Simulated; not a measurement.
# YAlSi: candidate structures, part 3 of 3

Aim: relax 2 candidate structures of YAlSi by the same steps and rank them by energy.

DFT PBEsol, scalar-relativistic, plane waves, PAW.

### Step 7. The relaxation (candidate B)

input.yaml reads:

```yaml
crystal:
  lattice:
    - [4.1868064584, 0.0, 0.0]
    - [0.0, 4.1868064584, 0.0]
    - [0.0, 0.0, 6.8049935289]
  atoms:
    - { symbol: "Y", position: [0.5, 0.0, 0.3225176593] }
    - { symbol: "Y", position: [0.0, 0.5, 0.6774823407] }
    - { symbol: Al, position: [0.5, 0.0, 0.7674111057] }
    - { symbol: Al, position: [0.0, 0.5, 0.2325888943] }
    - { symbol: Si, position: [0.0, 0.0, 0.0] }
    - { symbol: Si, position: [0.5, 0.5, 0.0] }
basis:
  ecutwfc: 420
kpoints:
  mp_grid: { grid: [10, 10, 6] }
hamiltonian:
  xc: pbesol
scf:
  occupations: { method: gaussian, width: 0.1 }
output:
  forces: true
  stress: true
  eigenvalues: true
relax:
  adjacent_minimum: "off"
  f_tol: 0.01
  max_steps: 80
  cell: { stress_tol: 0.05 }
```

On the command line:

```sh
dft run input.yaml --threads 1 --pin off --max-ram 2560MiB --backend cpu --events-out ev --progress --plain --runs-dir out
```

Log:

```text
Warning: RAYON_NUM_THREADS=1 ignored (pool sized by the plan → 1); use --threads N
Engine: dft, aarch64-unknown-linux-gnu
Pseudopotentials: kind: paw
Pseudopotential: Y, paw, valence charge 11, recommended cutoff 420 eV (normal), Y.paw
Pseudopotential: Al, paw, valence charge 3, recommended cutoff 420 eV (normal), Al.paw
Pseudopotential: Si, paw, valence charge 4, recommended cutoff 420 eV (normal), Si.paw
Functional definition: PBEsol
  exchange = pbesol_x
  correlation = pbesol_c
Crystal: 6 atoms, lattice volume = 119.287 Å³
Basis set: ecut = 420 eV, 2295 PW (Γ), exchange–correlation on 60×60×96 points (8 copies of the dense FFT grid, shifted against one another)
Bands: 24, of which v1, the nominal top of the filled ones, is band 18 counted from 1 (17 counted from 0)
Symmetry: 16 space group operations
Space group: P4/nmm (ITA 129), of the structure as read, at distance tolerance 4.9e-5 Å
k-points: 84 of 600
Non-local potential: Y, projectors of the file, l = 0: 3, l = 1: 2, l = 2: 2, l = 3: 1
Non-local potential: Al, projectors of the file, l = 0: 2, l = 1: 2, l = 2: 1
Non-local potential: Si, projectors of the file, l = 0: 2, l = 1: 2, l = 2: 2
PAW form: soft (Blöchl's): semilocal exchange-correlation on the pseudo side does not see the compensation charge
PAW frozen core: Y, regenerated for the run's functional, and the local potential with it (the file was generated under x = pbe(κ = 0.804, μ = 0.2195149727645171), c = pbe(β = 0.06672455060314922))
PAW frozen core: Al, regenerated for the run's functional, and the local potential with it (the file was generated under x = pbe(κ = 0.804, μ = 0.2195149727645171), c = pbe(β = 0.06672455060314922))
PAW frozen core: Si, regenerated for the run's functional, and the local potential with it (the file was generated under x = pbe(κ = 0.804, μ = 0.2195149727645171), c = pbe(β = 0.06672455060314922))
PAW one-centre angular grid: Y, 590 points (default); XC on 64 Gauss nodes
PAW one-centre angular grid: Al, 110 points (default); XC on 64 Gauss nodes
PAW one-centre angular grid: Si, 110 points (default); XC on 64 Gauss nodes
Initial density: superposition of atomic densities (neutral atoms: chi_scale 0, normalization atom), corrected by the library's trained network
Initial wavefunctions: pseudopotential atomic-orbital guess
Functional: x = pbesol(κ = 0.804, μ = 0.12345679012345678), c = pbesol(β = 0.046)
SCF iter   1: F=—  HF=-9884.535388 eV  |F-HF|=—  |Δ(HF+E_count)|=         —  Δρ=4.46e-3  dr2=8.22e-2  ethr=1.77e-3  ⟨swp⟩=5.9  Hψ=10218  notcnv=0
preconditioner: auto → Kerker (q_TF=auto, 2.234 Å⁻¹)  [metal: Δε(μ)=0.007 eV  Ē_g=5.762 eV  σ=0.100 eV  W_gap=0.04  n_scr=20 (ndim 8)  ℏωp=15.2 eV  f_vac=0.000  D(μ)=3.45/eV (n_scr^D=20)]
SCF iter   2: F=—  HF=-9884.524005 eV  |F-HF|=—  |Δ(HF+E_count)|=   1.14e-2  Δρ=2.57e-3  dr2=2.01e-2  ethr=2.28e-4  ⟨swp⟩=1.0  Hψ=2688  notcnv=0
SCF iter   3: F=—  HF=-9884.519573 eV  |F-HF|=—  |Δ(HF+E_count)|=   4.43e-3  Δρ=5.37e-4  dr2=8.58e-4  ethr=5.60e-5  ⟨swp⟩=2.0  Hψ=2346  notcnv=0
SCF iter   4: F=—  HF=-9884.519369 eV  |F-HF|=—  |Δ(HF+E_count)|=   2.04e-4  Δρ=1.03e-4  dr2=2.23e-5  ethr=2.38e-6  ⟨swp⟩=2.0  Hψ=2406  notcnv=0
SCF iter   5: F=—  HF=-9884.519399 eV  |F-HF|=—  |Δ(HF+E_count)|=   3.04e-5  Δρ=2.13e-5  dr2=1.06e-6  ethr=6.21e-8  ⟨swp⟩=2.2  Hψ=2632  notcnv=0
SCF iter   6: F=-9884.519399 eV  HF=-9884.519399 eV  |F-HF|=3.36e-8  |Δ(HF+E_count)|=   1.63e-7  Δρ=3.61e-6  dr2=4.64e-8  ethr=2.78e-10  ⟨swp⟩=9.1  Hψ=9133  notcnv=0
SCF 1 converged in 6 iterations: F = -9884.519399 eV  dr2 = 4.64e-8
relax step   1: F+E_penalty+E_count = -9884.51939927 eV  Δ(F+E_penalty+E_count) = +0.000e0 eV  max|allowed force component| = 1.099e-2 eV/Å  Δτ_max = 0.0000 Å  P = -0.040 GPa  Ω = 119.287 Å³  (6 SCF iters, dr2 threshold 1.00e-7 eV, accepted)
Crystal: 6 atoms, lattice volume = 119.223 Å³
Initial density: handed on by an earlier stage of this run
Initial wavefunctions: those handed on with the density
iter 1 solved again at ethr=2.52e-7 eV; its pass at ethr=3.10e-3 eV (dr2=9.08e-5 eV) is discarded
SCF iter   1: F=—  HF=-9884.519459 eV  |F-HF|=—  |Δ(HF+E_count)|=         —  Δρ=2.08e-4  dr2=1.07e-4  ethr=2.52e-7  ⟨swp⟩=2.4  Hψ=11627  notcnv=0
preconditioner: auto → Kerker (q_TF=auto, 2.235 Å⁻¹)  [metal: Δε(μ)=0.006 eV  Ē_g=5.796 eV  σ=0.100 eV  W_gap=0.04  n_scr=20 (ndim 8)  ℏωp=15.2 eV  f_vac=0.000  D(μ)=3.51/eV (n_scr^D=20)]
SCF iter   2: F=—  HF=-9884.519438 eV  |F-HF|=—  |Δ(HF+E_count)|=   2.01e-5  Δρ=1.25e-4  dr2=4.00e-5  ethr=2.52e-7  ⟨swp⟩=1.0  Hψ=2016  notcnv=0
SCF iter   3: F=—  HF=-9884.519462 eV  |F-HF|=—  |Δ(HF+E_count)|=   2.37e-5  Δρ=1.54e-5  dr2=5.41e-7  ethr=1.11e-7  ⟨swp⟩=2.1  Hψ=2551  notcnv=0
SCF iter   4: F=-9884.519462 eV  HF=-9884.519462 eV  |F-HF|=8.04e-9  |Δ(HF+E_count)|=   2.57e-7  Δρ=4.15e-6  dr2=2.28e-8  ethr=1.25e-10  ⟨swp⟩=6.3  Hψ=8946  notcnv=0
SCF 2 converged in 4 iterations: F = -9884.519462 eV  dr2 = 2.28e-8
relax step   2: F+E_penalty+E_count = -9884.51946189 eV  Δ(F+E_penalty+E_count) = -6.262e-5 eV  max|allowed force component| = 3.040e-2 eV/Å  Δτ_max = 0.0027 Å  P = -0.013 GPa  Ω = 119.223 Å³  energy of the carried Pulay correction = +9.727e-6 eV  (4 SCF iters, dr2 threshold 4.51e-8 eV, accepted)
Crystal: 6 atoms, lattice volume = 119.183 Å³
iter 1 solved again at ethr=1.54e-6 eV; its pass at ethr=3.10e-3 eV (dr2=5.55e-4 eV) is discarded
SCF iter   1: F=—  HF=-9884.519653 eV  |F-HF|=—  |Δ(HF+E_count)|=         —  Δρ=2.31e-4  dr2=5.56e-4  ethr=1.54e-6  ⟨swp⟩=1.0  Hψ=9792  notcnv=0
preconditioner: auto → Kerker (q_TF=auto, 2.235 Å⁻¹)  [metal: Δε(μ)=0.012 eV  Ē_g=5.794 eV  σ=0.100 eV  W_gap=0.07  n_scr=20 (ndim 8)  ℏωp=15.2 eV  f_vac=0.000  D(μ)=3.51/eV (n_scr^D=20)]
SCF iter   2: F=—  HF=-9884.519595 eV  |F-HF|=—  |Δ(HF+E_count)|=   5.82e-5  Δρ=1.26e-4  dr2=1.61e-4  ethr=1.54e-6  ⟨swp⟩=1.0  Hψ=2018  notcnv=0
SCF iter   3: F=—  HF=-9884.519570 eV  |F-HF|=—  |Δ(HF+E_count)|=   2.44e-5  Δρ=2.11e-5  dr2=1.32e-6  ethr=4.48e-7  ⟨swp⟩=2.0  Hψ=2355  notcnv=0
SCF iter   4: F=—  HF=-9884.519605 eV  |F-HF|=—  |Δ(HF+E_count)|=   3.51e-5  Δρ=4.46e-6  dr2=4.94e-8  ethr=1.60e-10  ⟨swp⟩=4.1  Hψ=9400  notcnv=0
SCF iter   5: F=-9884.519605 eV  HF=-9884.519605 eV  |F-HF|=4.17e-10  |Δ(HF+E_count)|=   1.27e-8  Δρ=8.72e-7  dr2=1.08e-9  ethr=1.37e-10  ⟨swp⟩=2.8  Hψ=6670  notcnv=0
SCF 3 converged in 5 iterations: F = -9884.519605 eV  dr2 = 1.08e-9
relax step   3: F+E_penalty+E_count = -9884.51960523 eV  Δ(F+E_penalty+E_count) = -1.433e-4 eV  max|allowed force component| = 6.548e-3 eV/Å  Δτ_max = 0.0032 Å  P = -0.003 GPa  Ω = 119.183 Å³  energy of the carried Pulay correction = +1.573e-5 eV  (5 SCF iters, dr2 threshold 5.77e-8 eV, accepted)
Initial wavefunctions: pseudopotential atomic-orbital guess (no wavefunctions were taken with the density)
iter 1 solved again at ethr=1.47e-6 eV; its pass at ethr=3.10e-3 eV (dr2=5.28e-4 eV) is discarded
SCF iter   1: F=—  HF=-9884.519554 eV  |F-HF|=—  |Δ(HF+E_count)|=         —  Δρ=2.85e-6  dr2=2.46e-9  ethr=1.47e-6  ⟨swp⟩=2.5  Hψ=14660  notcnv=0
eigensolver tolerance schedule: the retry pair's looser diagonalisation over-reported the residual by 214824.00 of it (diagonalisation noise at an unbounded share of the residual, at the tolerance the schedule requests for it); recorded, not acted on — ethr = c·dr2/N_el stays at c = 1.0e-1
preconditioner: auto → Kerker (q_TF=auto, 2.235 Å⁻¹)  [metal: Δε(μ)=0.009 eV  Ē_g=5.796 eV  σ=0.100 eV  W_gap=0.05  n_scr=20 (ndim 8)  ℏωp=15.2 eV  f_vac=0.000  D(μ)=3.51/eV (n_scr^D=20)]
SCF iter   2: F=—  HF=-9884.519589 eV  |F-HF|=—  |Δ(HF+E_count)|=   3.44e-5  Δρ=1.44e-6  dr2=9.64e-10  ethr=6.83e-12  ⟨swp⟩=3.9  Hψ=4978  notcnv=0
SCF iter   3: F=—  HF=-9884.519589 eV  |F-HF|=—  |Δ(HF+E_count)|=  3.95e-10  Δρ=8.05e-7  dr2=4.11e-10  ethr=2.68e-12  ⟨swp⟩=1.0  Hψ=2016  notcnv=0
SCF iter   4: F=-9884.519589 eV  HF=-9884.519589 eV  |F-HF|=1.82e-12  |Δ(HF+E_count)|=  1.89e-10  Δρ=1.28e-7  dr2=8.68e-12  ethr=1.00e-12  ⟨swp⟩=3.9  Hψ=8058  notcnv=0
SCF 4 converged in 4 iterations: F = -9884.519589 eV  dr2 = 8.68e-12
relax step   4: F+E_penalty+E_count = -9884.51958878 eV  Δ(F+E_penalty+E_count) = +1.645e-5 eV  max|allowed force component| = 6.541e-3 eV/Å  Δτ_max = 0.0000 Å  P = -0.003 GPa  Ω = 119.183 Å³  stress off target by 3.18e-3 GPa  SCF on the basis re-selected at this cell (its energy is not comparable with the rows above)  (4 SCF iters)
basis re-selected at this cell: Δ(F+E_penalty+E_count) = +1.645e-5 eV, ΔP = -0.000 GPa vs the last step (what re-selecting the basis moved, of the pressure what is left beyond the Pulay correction that the steps carried, after the strain that the cell walked since its last selection, with what the two solves' SCF thresholds leave and, on support functions, any second-order correction that the steps lacked; it is no measure of the basis error at this ecutwfc). This SCF's stress stands 3.18e-3 GPa from its target on what of the cell is left free (relax.cell.stress_tol is 5.00e-2 GPa) and its largest allowed force component is 6.54e-3 eV/Å (relax.f_tol is 1.00e-2 eV/Å): within both
SCF converged after 4 iterations
Free energy (F): -9884.519589 eV
Harris-Foulkes:  -9884.519589 eV  (|F-HF|=1.82e-12)
Internal energy: -9884.502053 eV  (E = F + TS)
E sigma→0 (E₀):  -9884.510821 eV
Entropy (-TS):   -0.017536 eV (-2.923 meV/atom)
Fermi energy:    9.953817 eV
--- Per-component energies (eV) ---
  E_band       = -163.942067
  E_kinetic    = 741.174878
  E_local      = -1274.229316  (includes V_loc(G=0)·N_el)
  E_nonlocal   = 175.875509
  E_hartree    = 433.587696
  E_xc         = -534.965398
  E_vxc        = -552.715140  (∫ρ·V_xc dr)
  E_paw        = -7454.046066  (= ΣΔE_a)
  E_vpaw       = -121.223433  (= ΣTr[D̂ρ^β])
  E_aug_tail   = 0.000014  (compensation charges beyond the density's cutoff)
  E_ewald      = -1972.298314
  E_core_change = 0.398945  (= ΣΔE_core)
  E_smearing   = -0.017536  (= −TS)
  E_closure    = 0.000000  (closes the sum)
  Σ components = -9884.519589   (vs F -9884.519589, Δ=0.00e0)
--- Forces (eV/Å), atoms counted from 1 ---
  atom   1  Y     -0.00000000     0.00000000    -0.00030859
  atom   2  Y      0.00000000    -0.00000000     0.00030859
  atom   3  Al    -0.00000000     0.00000000    -0.00654132
  atom   4  Al     0.00000000    -0.00000000     0.00654132
  atom   5  Si     0.00000000    -0.00000000    -0.00000000
  atom   6  Si    -0.00000000     0.00000000    -0.00000000
  max |Σ_I F_I| component: 8.41e-17 eV/Å
--- Stress (GPa, compression-positive) ---
       -0.002686       0.000000      -0.000000
        0.000000      -0.002686      -0.000000
       -0.000000      -0.000000      -0.003177
  P = ⅓ Tr σ = -0.0028 GPa (-0.028 kbar)
--- Band table (eV; the first three rows and the last of 84) ---
  k-point 0: bands = ["-32.3387", "-32.3183", "-12.4994", "-12.4421", "-12.4421", "-12.3667", "-12.3617", "-12.3617", "-1.6615", "3.0085", "4.7307", "5.2797", "5.8860", "5.8860", "8.3109", "8.7395", "9.9315", "10.1795", "10.1795", "10.6019", "11.3806", "11.5137", "11.5137", "11.5586"]
  k-point 1: bands = ["-32.3386", "-32.3183", "-12.4947", "-12.4415", "-12.4415", "-12.3721", "-12.3623", "-12.3623", "-1.6341", "2.8492", "4.7460", "5.4909", "5.8773", "5.8773", "8.1547", "8.7849", "9.4759", "10.2560", "10.2560", "10.9309", "11.3380", "11.3380", "11.4373", "12.1664"]
  k-point 2: bands = ["-32.3384", "-32.3185", "-12.4838", "-12.4403", "-12.4403", "-12.3844", "-12.3635", "-12.3635", "-1.5769", "2.5738", "4.7779", "5.8604", "5.8604", "5.9362", "7.9019", "8.2946", "9.5180", "10.4204", "10.4204", "11.1293", "11.1293", "11.5974", "11.6777", "12.2232"]
  k-point 83: bands = ["-32.3218", "-32.3218", "-12.5322", "-12.5322", "-12.4264", "-12.4264", "-12.4096", "-12.4096", "1.5706", "1.5706", "2.9114", "2.9114", "6.3978", "6.3978", "6.5431", "6.5431", "9.5482", "9.5482", "12.1521", "12.1521", "12.2321", "12.2321", "13.4866", "13.4866"]
--- Relaxed structure (3 steps of the walk, 3 accepted, 1 SCFs on fresh bases) ---
  F+E_penalty+E_count = -9884.51958878 eV   max|allowed force component| = 6.541e-3 eV/Å   (the final SCF, on the basis selected at the relaxed cell)
  cell:  # Å, volume = 119.1833 Å³
    - [4.181710043172294, 1.146630743566675e-33, -5.733153717833375e-34]
    - [1.146630743566675e-33, 4.181710043172294, -3.89035430852979e-34]
    - [-8.652741592461648e-34, -6.323157317568127e-34, 6.815655652828826]
  atoms:
    - { symbol: Y, position: [0.5, 3.066665032204099e-35, 0.3225987657267419] }
    - { symbol: Y, position: [-1.8208323628711834e-35, 0.5, 0.677401234273258] }
    - { symbol: Al, position: [0.5, -1.533332516102048e-35, 0.7673010822270858] }
    - { symbol: Al, position: [-1.3895825927174827e-34, 0.5, 0.23269891777291427] }
    - { symbol: Si, position: [1.6722907753737986e-34, -1.53333251610205e-35, 2.6554082867748745e-21] }
    - { symbol: Si, position: [0.5, 0.5, 2.655408286775327e-21] }
```

It took 61 s on 1 thread of Arm Neoverse V1, shared host; peak memory 0.5 GiB.

Relaxation path:

```
step  energy from step 1 (eV/cell)  largest force component (eV/Å)  pressure (GPa)  volume (Å³)
   1                        0.0000                          0.0110           -0.04       119.29
   2                       -0.0001                          0.0304           -0.01       119.22
   3                       -0.0002                          0.0065            0.00       119.18
   4                       -0.0002                          0.0065            0.00       119.18
```

Step 1 is the start. Step 4 repeats the geometry before it on a plane-wave basis chosen anew for that cell, so its energy need not be comparable with the rows above.

|  | before | after | change |
| --- | --- | --- | --- |
| a (Å) | 4.187 | 4.182 | -0.1 % |
| b (Å) | 4.187 | 4.182 | -0.1 % |
| c (Å) | 6.805 | 6.816 | +0.2 % |
| volume (Å³/atom) | 19.88 | 19.86 | -0.1 % |
| shortest distance (Å) | 2.624 | 2.624 | 0.0 % |
| space group (0.01 Å) | P4/nmm | P4/nmm | same |

Forces and stress were held to the start's 16 operations: a distortion of lower symmetry was not tested.

### Step 8. Results

The summary covers parts 1 to 3.

Formation energies count from the elements, computed with the same settings in runs not shown here.

| candidate | start | space group at the end | atoms | volume (Å³/atom) | energy above the lowest (meV/atom) | gap on the mesh (eV) | formation energy (eV/atom) |
| --- | --- | --- | --- | --- | --- | --- | --- |
| A | structure reported for this formula (Cmcm, No. 63) | Cmcm | 6 | 19.16 | 0.0 | 0.00 | -0.689 |
| B | LaSF type (P4/nmm, No. 129) | P4/nmm | 6 | 19.86 | 308.4 | 0.00 | -0.380 |

**Reading.** The lowest is A, in Cmcm; B follows 308 meV/atom higher. Other structures, not tried here, may lie lower. With -0.69 eV/atom the lowest lies under the elements, which doesn't yet make it stable against other compounds of them.
